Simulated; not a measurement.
# CH₅BOSSi: single points with varied inputs

How do the results and run time of CH₅BOSSi respond when the settings are drawn wide?

Method: the settings change from run to run; program: unnamed code, Gaussian basis.

**1. The relaxed structure**

The structure was relaxed beforehand with PBE0-D4 in a triple-zeta def2 set.

10 atoms, charge 0, spin multiplicity 1.

Atoms are counted from 1 here; the program's logs count them from 0.

Bond lengths: B1–Si2 1.976 Å, B1–S5 2.003 Å, B1–H6 1.198 Å, B1–H7 1.198 Å, Si2–O3 1.634 Å, Si2–C4 1.850 Å, Si2–S5 2.242 Å, O3–H8 0.960 Å, C4–S5 1.847 Å, C4–H9 1.087 Å, C4–H10 1.087 Å. Angles: Si2–B1–S5 68.6°, Si2–B1–H6 115.2°, Si2–B1–H7 117.8°, S5–B1–H6 113.1°, S5–B1–H7 110.3°, H6–B1–H7 120.2°, B1–Si2–O3 138.4°, B1–Si2–C4 95.4°, B1–Si2–S5 56.3°, O3–Si2–C4 114.3°, O3–Si2–S5 120.4°, C4–Si2–S5 52.6°, Si2–O3–H8 117.2°, Si2–C4–S5 74.7°, Si2–C4–H9 118.8°, Si2–C4–H10 119.6°, S5–C4–H9 112.9°, S5–C4–H10 111.2° and more.

Coordinates:

```xyz
10
CH5BOSSi
B    -1.5114   -0.0265   -0.4531
Si    0.1207   -0.4727    0.5674
O     1.1060   -1.7560    0.7947
C     1.0040    1.1059    0.1822
S     0.1353    0.6392   -1.3791
H    -2.1779    0.8540    0.0111
H    -2.0252   -0.8981   -1.0938
H     0.7158   -2.6295    0.7121
H     0.6325    2.0329    0.6119
H     2.0831    1.0996    0.0495
```

**2. rPW86-PBE/ANO-RCC-VTZP**

This run has a point charge of 2.00 e beside it.

Contents of in.yaml:

```yaml
crystal:
  periodic: [false, false, false]
  atoms:
    - {symbol: B, position_ang: [-1.511370, -0.026539, -0.453140]}
    - {symbol: Si, position_ang: [0.120739, -0.472718, 0.567437]}
    - {symbol: O, position_ang: [1.106014, -1.756019, 0.794727]}
    - {symbol: C, position_ang: [1.003969, 1.105949, 0.182211]}
    - {symbol: S, position_ang: [0.135341, 0.639151, -1.379126]}
    - {symbol: H, position_ang: [-2.177852, 0.853967, 0.011071]}
    - {symbol: H, position_ang: [-2.025235, -0.898112, -1.093781]}
    - {symbol: H, position_ang: [0.715844, -2.629485, 0.712147]}
    - {symbol: H, position_ang: [0.632527, 2.032861, 0.611868]}
    - {symbol: H, position_ang: [2.083123, 1.099645, 0.049485]}
basis:
  gaussian: {orbitals: ANO-RCC-VTZP, point_charges: [{charge: 2.00, position_ang: [4.815, 0.697, 0.470]}]}
hamiltonian: {xc: {name: rPW86-PBE}}
```

Command:

```console
$ dft run in.yaml --threads 4 --pin off --events-out ev --progress --plain --max-ram 10444MiB
```

The program printed:

```text
Functional definition: rPW86-PBE
  name "rPW86-PBE"
  cite "Murray, Lee & Langreth, J. Chem. Theory Comput. 5, 2754 (2009) doi:10.1021/ct900365q"
  cite "Perdew, Burke & Ernzerhof, Phys. Rev. Lett. 77, 3865 (1996) doi:10.1103/PhysRevLett.77.3865"
  parent pbe
  exchange = rpw86_x
  correlation = pbe_c
1659 factors; their error is unknown
mean field evaluation 1: about -22607.4944 eV, gradient 1.0e2 eV
mean field evaluation 2: about -22449.2281 eV, gradient 2.5e2 eV
mean field evaluation 4: about -22617.3021 eV, gradient 7.7e1 eV
mean field evaluation 8: about -22633.8539 eV, gradient 1.2e1 eV
mean field evaluation 16: about -22634.6247 eV, gradient 9.2e-2 eV
mean field evaluation 32: about -22634.0625 eV, gradient 8.6e-3 eV
a density is far from that of the atoms, so the factors are made again for it
1405 factors; integrals over basis functions are off by at most 9.8e-4 eV
mean field -22634.56021171 eV, -831.8047455245 hartree, gradient 2.4e-5 eV, S^2 0.000000; 0 other end points of the search recorded, 0 dependent functions left out
reference -22634.56040283 eV, -831.8047525481 hartree; 27, 27 occupied and 201, 201 virtual orbitals, 1405 factors
Total energy: -22634.56040283 eV, -831.8047525481 hartree
Relativity: scalar
```

It took 62 s on 4 threads, shared host; peak memory 0.71 GiB.

**3. rPW86-PBE/def2-TZVP**

Set apart from the defaults: D3(BJ) dispersion, relativity set to scalar, the search for lower states set to light.

in.yaml, as its differences from that of step 2:

```diff
@@ -14,3 +14,4 @@
 basis:
-  gaussian: {orbitals: ANO-RCC-VTZP, point_charges: [{charge: 2.00, position_ang: [4.815, 0.697, 0.470]}]}
-hamiltonian: {xc: {name: rPW86-PBE}}
+  gaussian: {orbitals: def2-TZVP}
+hamiltonian: {xc: {name: rPW86-PBE}, dispersion: d3bj, pseudopotentials: {relativity: scalar}}
+scf: {lower_state_search: light}
```

Same command.

The program printed:

```text
Functional definition: rPW86-PBE
  name "rPW86-PBE"
  cite "Murray, Lee & Langreth, J. Chem. Theory Comput. 5, 2754 (2009) doi:10.1021/ct900365q"
  cite "Perdew, Burke & Ernzerhof, Phys. Rev. Lett. 77, 3865 (1996) doi:10.1103/PhysRevLett.77.3865"
  parent pbe
  exchange = rpw86_x
  correlation = pbe_c
1233 factors; their error is unknown
mean field evaluation 1: about -22608.6673 eV, gradient 9.2e1 eV
mean field evaluation 2: about -22562.0678 eV, gradient 1.6e2 eV
mean field evaluation 4: about -22625.8487 eV, gradient 1.9e1 eV
mean field evaluation 8: about -22626.8587 eV, gradient 1.8e-1 eV
mean field evaluation 16: about -22626.8355 eV, gradient 1.2e-3 eV
mean field -22626.83548568 eV, -831.5208670786 hartree, gradient 4.1e-5 eV, S^2 0.000000; 0 other end points of the search recorded, 0 dependent functions left out
reference -22626.83560158 eV, -831.5208713379 hartree; 27, 27 occupied and 170, 170 virtual orbitals, 1233 factors
Total energy: -22627.09630598 eV, -831.5304520479 hartree
Relativity: scalar
```

It took 9 s on 4 threads, shared host.

**4. RPBE/def2-SVPD**

Options: the search for lower states set to light.

in.yaml, as its differences from that of step 3:

```diff
@@ -14,4 +14,5 @@
 basis:
-  gaussian: {orbitals: def2-TZVP}
-hamiltonian: {xc: {name: rPW86-PBE}, dispersion: d3bj, pseudopotentials: {relativity: scalar}}
+  gaussian: {orbitals: def2-SVPD}
+hamiltonian: {xc: {name: RPBE}}
 scf: {lower_state_search: light}
+output: {forces: true}
```

The command is unchanged.

The program printed, cut to the lines that bear on the results:

```text
Functional definition: RPBE
  name "RPBE"
  cite "Hammer, Hansen & Nørskov, Phys. Rev. B 59, 7413 (1999) doi:10.1103/PhysRevB.59.7413"
  cite "Perdew, Burke & Ernzerhof, Phys. Rev. Lett. 77, 3865 (1996) doi:10.1103/PhysRevLett.77.3865"
[...]
1331 factors; their error is unknown
[...]
mean field -22545.62190542 eV, -828.5363230527 hartree, gradient 5.8e-5 eV, S^2 0.000000; 0 other end points of the search recorded, 0 dependent functions left out
[...]
reference -22545.62196060 eV, -828.5363250805 hartree; 27, 27 occupied and 127, 127 virtual orbitals, 1331 factors
Total energy: -22545.62196060 eV, -828.5363250805 hartree
Atom 0 at    -1.511370    -0.026539    -0.453140 Å, force    -0.080196    -0.023684     0.040786 eV/Å
Atom 1 at     0.120739    -0.472718     0.567437 Å, force    -1.086651     0.510101     0.475610 eV/Å
Atom 2 at     1.106014    -1.756019     0.794727 Å, force     1.229396    -0.787086     0.274995 eV/Å
Atom 3 at     1.003969     1.105949     0.182211 Å, force     0.180242     0.184772     0.164457 eV/Å
Atom 4 at     0.135341     0.639151    -1.379126 Å, force    -0.015071     0.179214    -1.073694 eV/Å
Atom 5 at    -2.177852     0.853967     0.011071 Å, force    -0.251882     0.311646     0.176917 eV/Å
Atom 6 at    -2.025235    -0.898112    -1.093781 Å, force    -0.195684    -0.310921    -0.236177 eV/Å
Atom 7 at     0.715844    -2.629485     0.712147 Å, force    -0.197439    -0.593290    -0.029095 eV/Å
Atom 8 at     0.632527     2.032861     0.611868 Å, force    -0.169060     0.508619     0.258408 eV/Å
Atom 9 at     2.083123     1.099645     0.049485 Å, force     0.586344     0.020630    -0.052207 eV/Å
Dipole moment:     0.309154    -0.182981     0.304363 e Å
```

It took 6.5 s on 4 threads, shared host.

Largest force 1.485 eV/Å, dipole 2.26 D.

**5. HSE06/ANO-RCC-VTZP**

This run has the search for lower states set to light.

in.yaml, as its differences from that of step 4:

```diff
@@ -14,4 +14,4 @@
 basis:
-  gaussian: {orbitals: def2-SVPD}
-hamiltonian: {xc: {name: RPBE}}
+  gaussian: {orbitals: ANO-RCC-VTZP}
+hamiltonian: {xc: {name: HSE06}}
 scf: {lower_state_search: light}
```

The command is unchanged.

The program printed, cut to the lines that bear on the results:

```text
Functional definition: HSE06
  name "HSE06"
  cite "Heyd, Scuseria & Ernzerhof, J. Chem. Phys. 118, 8207 (2003) doi:10.1063/1.1564060"
  cite "Krukau, Vydrov, Izmaylov & Scuseria, J. Chem. Phys. 125, 224106 (2006) doi:10.1063/1.2404663"
  cite "Heyd & Scuseria, J. Chem. Phys. 120, 7274 (2004) doi:10.1063/1.1668634"
  cite "Ernzerhof & Perdew, J. Chem. Phys. 109, 3313 (1998) doi:10.1063/1.476928"
  cite "Perdew, Burke & Ernzerhof, Phys. Rev. Lett. 77, 3865 (1996) doi:10.1103/PhysRevLett.77.3865"
  parent pbe
[...]
  # The whole range is PBE's own exchange, as in plane waves. The composition of these papers is wPBEh.
[...]
1715 factors; their error is unknown
126 factors; integrals over basis functions are off by at most 1.7e-6 eV
[...]
Relativity: scalar
Atom 0 at    -1.511370    -0.026539    -0.453140 Å, force    -0.073152     0.005943    -0.024209 eV/Å
Atom 1 at     0.120739    -0.472718     0.567437 Å, force    -0.140807     0.105201     0.076090 eV/Å
Atom 2 at     1.106014    -1.756019     0.794727 Å, force     0.109096    -0.246611     0.013688 eV/Å
Atom 3 at     1.003969     1.105949     0.182211 Å, force     0.059802     0.046472     0.039053 eV/Å
Atom 4 at     0.135341     0.639151    -1.379126 Å, force    -0.006554     0.032773    -0.108408 eV/Å
Atom 5 at    -2.177852     0.853967     0.011071 Å, force     0.016599    -0.022425    -0.011538 eV/Å
Atom 6 at    -2.025235    -0.898112    -1.093781 Å, force     0.012605     0.021986     0.015938 eV/Å
Atom 7 at     0.715844    -2.629485     0.712147 Å, force     0.037583     0.074903     0.010786 eV/Å
Atom 8 at     0.632527     2.032861     0.611868 Å, force     0.012463    -0.024733    -0.011742 eV/Å
Atom 9 at     2.083123     1.099645     0.049485 Å, force    -0.027633     0.006489     0.000342 eV/Å
Dipole moment:     0.295140    -0.187006     0.314302 e Å
```

Wall time 30 s (4 threads, shared host); peak memory 1 GiB.

Largest force 0.270 eV/Å, dipole 2.26 D.

**6. r2SCANh/aug-cc-pVTZ**

This run has multiplicity 3, the search for lower states set to light.

in.yaml, as its differences from that of step 5:

```diff
@@ -14,5 +14,5 @@
 basis:
-  gaussian: {orbitals: ANO-RCC-VTZP}
-hamiltonian: {xc: {name: HSE06}}
+  gaussian: {orbitals: aug-cc-pVTZ}
+magnetization: {spin_polarized: true, initial_magnetization: 2}
+hamiltonian: {xc: {name: r2SCANh}}
 scf: {lower_state_search: light}
-output: {forces: true}
```

The command is unchanged.

The program printed, cut to the lines that bear on the results:

```text
Functional definition: r2SCANh
  name "r2SCANh"
  cite "Bursch, Neugebauer, Ehlert & Grimme, J. Chem. Phys. 156, 134105 (2022) doi:10.1063/5.0086040"
  cite "Furness, Kaplan, Ning, Perdew & Sun, J. Phys. Chem. Lett. 11, 8208 (2020) doi:10.1021/acs.jpclett.0c02405"
  cite "Furness, Kaplan, Ning, Perdew & Sun, J. Phys. Chem. Lett. 11, 9248 (2020) doi:10.1021/acs.jpclett.0c03077"
  parent r2scan
[...]
1642 factors; their error is unknown
[...]
mean field -22550.64373649 eV, -828.7208719406 hartree, gradient 3.2e-5 eV, S^2 2.013260; 2 other end points of the search recorded, 0 dependent functions left out
reference -22550.64377620 eV, -828.7208734000 hartree; 28, 26 occupied and 325, 327 virtual orbitals, 1642 factors
Total energy: -22550.64377620 eV, -828.7208734000 hartree
```

Wall time 74 s (4 threads, shared host); peak memory 1.8 GiB.

⟨S²⟩ 2.013.

(Part 1 of 2 ends here.)
